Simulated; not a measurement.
# C₄H₁₀Cd: a spread of methods and bases

Aim: run C₄H₁₀Cd under a spread of inputs, and see what each costs and gives.

Computed with an electronic-structure code, Gaussian basis. Level: the settings change from run to run.

### Step 1. The relaxed structure

The geometry comes from an earlier relaxation with PBE0-D4 in a triple-zeta def2 set; it is a stationary point, not always the lowest conformer. Cd takes a core potential in def2 sets; no spin-orbit term is included.

15 atoms, charge 0, spin multiplicity 1.

Atoms are counted from 1 here; the program's logs count them from 0.

Bond lengths: C1–C2 1.525 Å, C1–H6 1.094 Å, C1–H7 1.094 Å, C1–H8 1.097 Å, C2–Cd3 2.133 Å, C2–H9 1.095 Å, C2–H10 1.095 Å, Cd3–C4 2.133 Å, C4–C5 1.525 Å, C4–H11 1.095 Å, C4–H12 1.095 Å, C5–H13 1.094 Å, C5–H14 1.094 Å, C5–H15 1.096 Å. Angles: C2–C1–H6 112.0°, C2–C1–H7 112.0°, C2–C1–H8 111.9°, H6–C1–H7 106.9°, H6–C1–H8 106.8°, H7–C1–H8 106.8°, C1–C2–Cd3 115.2°, C1–C2–H9 110.3°, C1–C2–H10 110.3°, Cd3–C2–H9 107.3°, Cd3–C2–H10 107.4°, H9–C2–H10 105.9°, C2–Cd3–C4 179.9°, Cd3–C4–C5 115.2°, Cd3–C4–H11 107.3°, Cd3–C4–H12 107.4°, C5–C4–H11 110.3°, C5–C4–H12 110.3° and more.

### Step 2. HF/def2-mTZVP

This run has density fitting with def2-universal-jkfit, finite nuclei.

Input file in.yaml:

```yaml
crystal:
  periodic: [false, false, false]
  atoms:
    - {symbol: C, position_ang: [-0.919491, 1.628532, 2.290941]}
    - {symbol: C, position_ang: [0.415839, 0.985195, 1.930599]}
    - {symbol: Cd, position_ang: [0.359785, -0.350198, 0.268878]}
    - {symbol: C, position_ang: [0.305728, -1.687382, -1.391467]}
    - {symbol: C, position_ang: [0.273693, -1.018315, -2.761922]}
    - {symbol: H, position_ang: [-1.325890, 2.220363, 1.465999]}
    - {symbol: H, position_ang: [-1.677160, 0.883779, 2.550269]}
    - {symbol: H, position_ang: [-0.829538, 2.302645, 3.151054]}
    - {symbol: H, position_ang: [0.810617, 0.425843, 2.784830]}
    - {symbol: H, position_ang: [1.160252, 1.755726, 1.706002]}
    - {symbol: H, position_ang: [1.178141, -2.343595, -1.309582]}
    - {symbol: H, position_ang: [-0.568994, -2.332999, -1.263541]}
    - {symbol: H, position_ang: [-0.604239, -0.378118, -2.885760]}
    - {symbol: H, position_ang: [1.151677, -0.388876, -2.931979]}
    - {symbol: H, position_ang: [0.247779, -1.753398, -3.575121]}
basis:
  gaussian: {orbitals: def2-mTZVP, fitting: {mean_field: def2-universal-jkfit}, nuclear_model: gaussian}
hamiltonian: {xc: {name: HF}}
```

Command:

```console
dft run in.yaml --threads 2 --pin off --events-out ev --progress --plain --max-ram 32768MiB --backend cpu
```

The log of the run:

```text
Functional definition: HF
  name "HF"
  cite "Fock, Z. Phys. 61, 126 (1930) doi:10.1007/BF01340294"
  parent pbe
  exchange = exact_x
  correlation = 0
735 factors; integrals over basis functions are off by at most 5.2e-1 eV
mean field evaluation 1: about -8815.7845 eV, gradient 4.2e1 eV
mean field evaluation 2: about -8819.4471 eV, gradient 2.0e1 eV
mean field evaluation 4: about -8820.4459 eV, gradient 1.2e0 eV
mean field -8820.44943939 eV, -324.1455381822 hartree, gradient 1.5e-5 eV, S^2 0.000000; 0 other end points of the search recorded, 0 dependent functions left out
reference -8820.44943939 eV, -324.1455381822 hartree; 27, 27 occupied and 112, 112 virtual orbitals, 735 factors
Total energy: -8820.44943939 eV, -324.1455381822 hartree
```

It took 1.2 s on 2 threads of AMD EPYC 7R13, shared host.

### Step 3. B3LYP/def2-mTZVP

Options: charge -1, multiplicity 2, D3(BJ) with three-body dispersion, high accuracy.

in.yaml: that of step 2 with these lines changed.

```diff
@@ -19,3 +19,7 @@
 basis:
-  gaussian: {orbitals: def2-mTZVP, fitting: {mean_field: def2-universal-jkfit}, nuclear_model: gaussian}
-hamiltonian: {xc: {name: HF}}
+  gaussian: {orbitals: def2-mTZVP}
+total_charge: -1
+magnetization: {spin_polarized: true, initial_magnetization: 1}
+hamiltonian: {xc: {name: B3LYP}, dispersion: d3bjatm}
+accuracy: high
+output: {forces: true}
```

Launched as before.

The log of the run:

```text
Functional definition: B3LYP
  name "B3LYP"
  cite "Stephens, Devlin, Chabalowski & Frisch, J. Phys. Chem. 98, 11623 (1994) doi:10.1021/j100096a001"
  cite "Becke, Phys. Rev. A 38, 3098 (1988) doi:10.1103/PhysRevA.38.3098"
  cite "Lee, Yang & Parr, Phys. Rev. B 37, 785 (1988) doi:10.1103/PhysRevB.37.785"
  cite "Vosko, Wilk & Nusair, Can. J. Phys. 58, 1200 (1980) doi:10.1139/p80-159"
  parameter a0 = 0.2
  parameter ax = 0.72
  parameter ac = 0.81
  exchange = (1 - a0 - ax)*slater_x + ax*b88_x + a0*exact_x
  correlation = (1 - ac)*vwn_rpa_c + ac*lyp_c
3144 factors; integrals over basis functions are off by at most 4.2e-8 eV
mean field evaluation 1: about -8864.0155 eV, gradient 5.2e1 eV
mean field evaluation 2: about -8845.9152 eV, gradient 7.7e1 eV
mean field evaluation 4: about -8877.1546 eV, gradient 2.5e0 eV
mean field evaluation 8: about -8877.5284 eV, gradient 6.4e-1 eV
mean field evaluation 16: about -8877.6316 eV, gradient 1.6e-1 eV
mean field evaluation 32: about -8877.6350 eV, gradient 4.0e-5 eV
mean field evaluation 64: about -8877.6309 eV, gradient 1.4e-1 eV
mean field evaluation 96: about -8877.6190 eV, gradient 6.2e-1 eV
mean field -8877.63499307 eV, -326.2470685181 hartree, gradient 9.5e-8 eV, S^2 0.752256; 6 other end points of the search recorded, 0 dependent functions left out
the calculation of the forces begins
reference -8877.63504596 eV, -326.2470704620 hartree; 28, 27 occupied and 111, 112 virtual orbitals, 3144 factors
Total energy: -8878.14825198 eV, -326.2659304353 hartree
Atom 0 at    -0.919491     1.628532     2.290941 Å, force     0.018068     0.096703     0.027088 eV/Å
Atom 1 at     0.415839     0.985195     1.930599 Å, force     0.152234     0.021571     0.425284 eV/Å
Atom 2 at     0.359785    -0.350198     0.268878 Å, force    -0.175078     0.167186    -0.128461 eV/Å
Atom 3 at     0.305728    -1.687382    -1.391467 Å, force     0.209519    -0.368270    -0.158340 eV/Å
Atom 4 at     0.273693    -1.018315    -2.761922 Å, force    -0.062377    -0.054516    -0.060152 eV/Å
Atom 5 at    -1.325890     2.220363     1.465999 Å, force     0.005971    -0.095330    -0.105036 eV/Å
Atom 6 at    -1.677160     0.883779     2.550269 Å, force    -0.030831    -0.014981    -0.042817 eV/Å
Atom 7 at    -0.829538     2.302645     3.151054 Å, force    -0.024739     0.154345     0.268028 eV/Å
Atom 8 at     0.810617     0.425843     2.784830 Å, force    -0.060276     0.113369     0.060807 eV/Å
Atom 9 at     1.160252     1.755726     1.706002 Å, force    -0.001783     0.033428    -0.020033 eV/Å
Atom 10 at     1.178141    -2.343595    -1.309582 Å, force    -0.040309    -0.016952    -0.135534 eV/Å
Atom 11 at    -0.568994    -2.332999    -1.263541 Å, force    -0.037540     0.004989    -0.008707 eV/Å
Atom 12 at    -0.604239    -0.378118    -2.885760 Å, force     0.010047     0.079842     0.116986 eV/Å
Atom 13 at     1.151677    -0.388876    -2.931979 Å, force    -0.008141     0.052339     0.013969 eV/Å
Atom 14 at     0.247779    -1.753398    -3.575121 Å, force     0.045236    -0.173723    -0.253083 eV/Å
Dipole moment:     0.087090    -0.083467     0.064085 e Å
```

Run time: 2 min. Hardware: 2 threads of AMD EPYC 7R13, shared host; peak memory 1.1 GiB.

Largest force 0.452 eV/Å, ⟨S²⟩ 0.752.

### Step 4. HF/def2-mTZVPP

Options: charge +1, multiplicity 2, a grid of angular degree 11.

in.yaml: that of step 3 with these lines changed.

```diff
@@ -19,7 +19,5 @@
 basis:
-  gaussian: {orbitals: def2-mTZVP}
-total_charge: -1
+  gaussian: {orbitals: def2-mTZVPP, final_grid: {core_spheres: 5, valence_spheres: 4, degree: 11}}
+total_charge: 1
 magnetization: {spin_polarized: true, initial_magnetization: 1}
-hamiltonian: {xc: {name: B3LYP}, dispersion: d3bjatm}
-accuracy: high
-output: {forces: true}
+hamiltonian: {xc: {name: HF}}
```

The command is unchanged.

The log of the run:

```text
Functional definition: HF
  name "HF"
  cite "Fock, Z. Phys. 61, 126 (1930) doi:10.1007/BF01340294"
  parent pbe
  exchange = exact_x
  correlation = 0
2038 factors; their error is unknown
mean field evaluation 1: about -8807.9817 eV, gradient 3.2e1 eV
mean field evaluation 2: about -8812.1888 eV, gradient 1.4e1 eV
mean field evaluation 4: about -8813.3379 eV, gradient 1.5e0 eV
mean field evaluation 8: about -8813.3904 eV, gradient 8.6e-2 eV
mean field evaluation 16: about -8813.7109 eV, gradient 1.3e-5 eV
mean field evaluation 32: about -8810.0938 eV, gradient 1.5e1 eV
mean field evaluation 64: about -8813.3904 eV, gradient 8.6e-2 eV
mean field -8813.71090035 eV, -323.8979014401 hartree, gradient 1.3e-5 eV, S^2 0.901028; 0 other end points of the search recorded, 0 dependent functions left out
reference -8813.71090035 eV, -323.8979014401 hartree; 27, 26 occupied and 132, 133 virtual orbitals, 2038 factors
Total energy: -8813.71090035 eV, -323.8979014401 hartree
```

Run time: 8.5 s. Hardware: 2 threads of AMD EPYC 7R13, shared host; peak memory 0.57 GiB.

⟨S²⟩ 0.901. The spin excess of 0.15 shows a contaminated determinant.

### Step 5. revPBE/STO-3G

Options: charge +1, multiplicity 2, D3(BJ) dispersion, the search for lower states set to off.

in.yaml: that of step 4 with these lines changed.

```diff
@@ -19,5 +19,6 @@
 basis:
-  gaussian: {orbitals: def2-mTZVPP, final_grid: {core_spheres: 5, valence_spheres: 4, degree: 11}}
+  gaussian: {orbitals: STO-3G}
 total_charge: 1
 magnetization: {spin_polarized: true, initial_magnetization: 1}
-hamiltonian: {xc: {name: HF}}
+hamiltonian: {xc: {name: revPBE}, dispersion: d3bj}
+scf: {lower_state_search: off}
```

Same command.

The log of the run:

```text
Functional definition: revPBE
  name "revPBE"
  cite "Zhang & Yang, Phys. Rev. Lett. 80, 890 (1998) doi:10.1103/PhysRevLett.80.890"
  cite "Perdew, Burke & Ernzerhof, Phys. Rev. Lett. 77, 3865 (1996) doi:10.1103/PhysRevLett.77.3865"
  parameter kappa = 1.245
  parameter beta = 0.06672455060314922
  exchange = pbe_x(kappa = kappa, mu = beta*pi^2/3)
  correlation = pbe_c(beta = beta)
these checks for a lower state are left out or cut short: stability, starts, cluster_reference, orbital_swaps, neighbouring_geometries, increment
782 factors; integrals over basis functions are off by at most 3.4e-4 eV
mean field evaluation 1: about -151533.2653 eV, gradient 5.0e1 eV
mean field evaluation 2: about -151494.4434 eV, gradient 8.4e1 eV
mean field evaluation 4: about -151554.2817 eV, gradient 6.2e0 eV
mean field evaluation 8: about -151553.3117 eV, gradient 1.0e1 eV
mean field evaluation 16: about -151554.4008 eV, gradient 1.8e-2 eV
mean field -151554.40055840 eV, -5569.5214932591 hartree, gradient 3.9e-6 eV, S^2 0.753751; 0 other end points of the search recorded, 0 dependent functions left out
reference -151554.40059920 eV, -5569.5214947581 hartree; 41, 40 occupied and 16, 17 virtual orbitals, 782 factors
Total energy: -151555.13299972 eV, -5569.5484099811 hartree
Checks for a lower state left out: stability, starts, cluster_reference, orbital_swaps, neighbouring_geometries, increment
```

It took 2.1 s on 2 threads of AMD EPYC 7R13, shared host.

⟨S²⟩ 0.754.

(Part 1 of 2 ends here.)
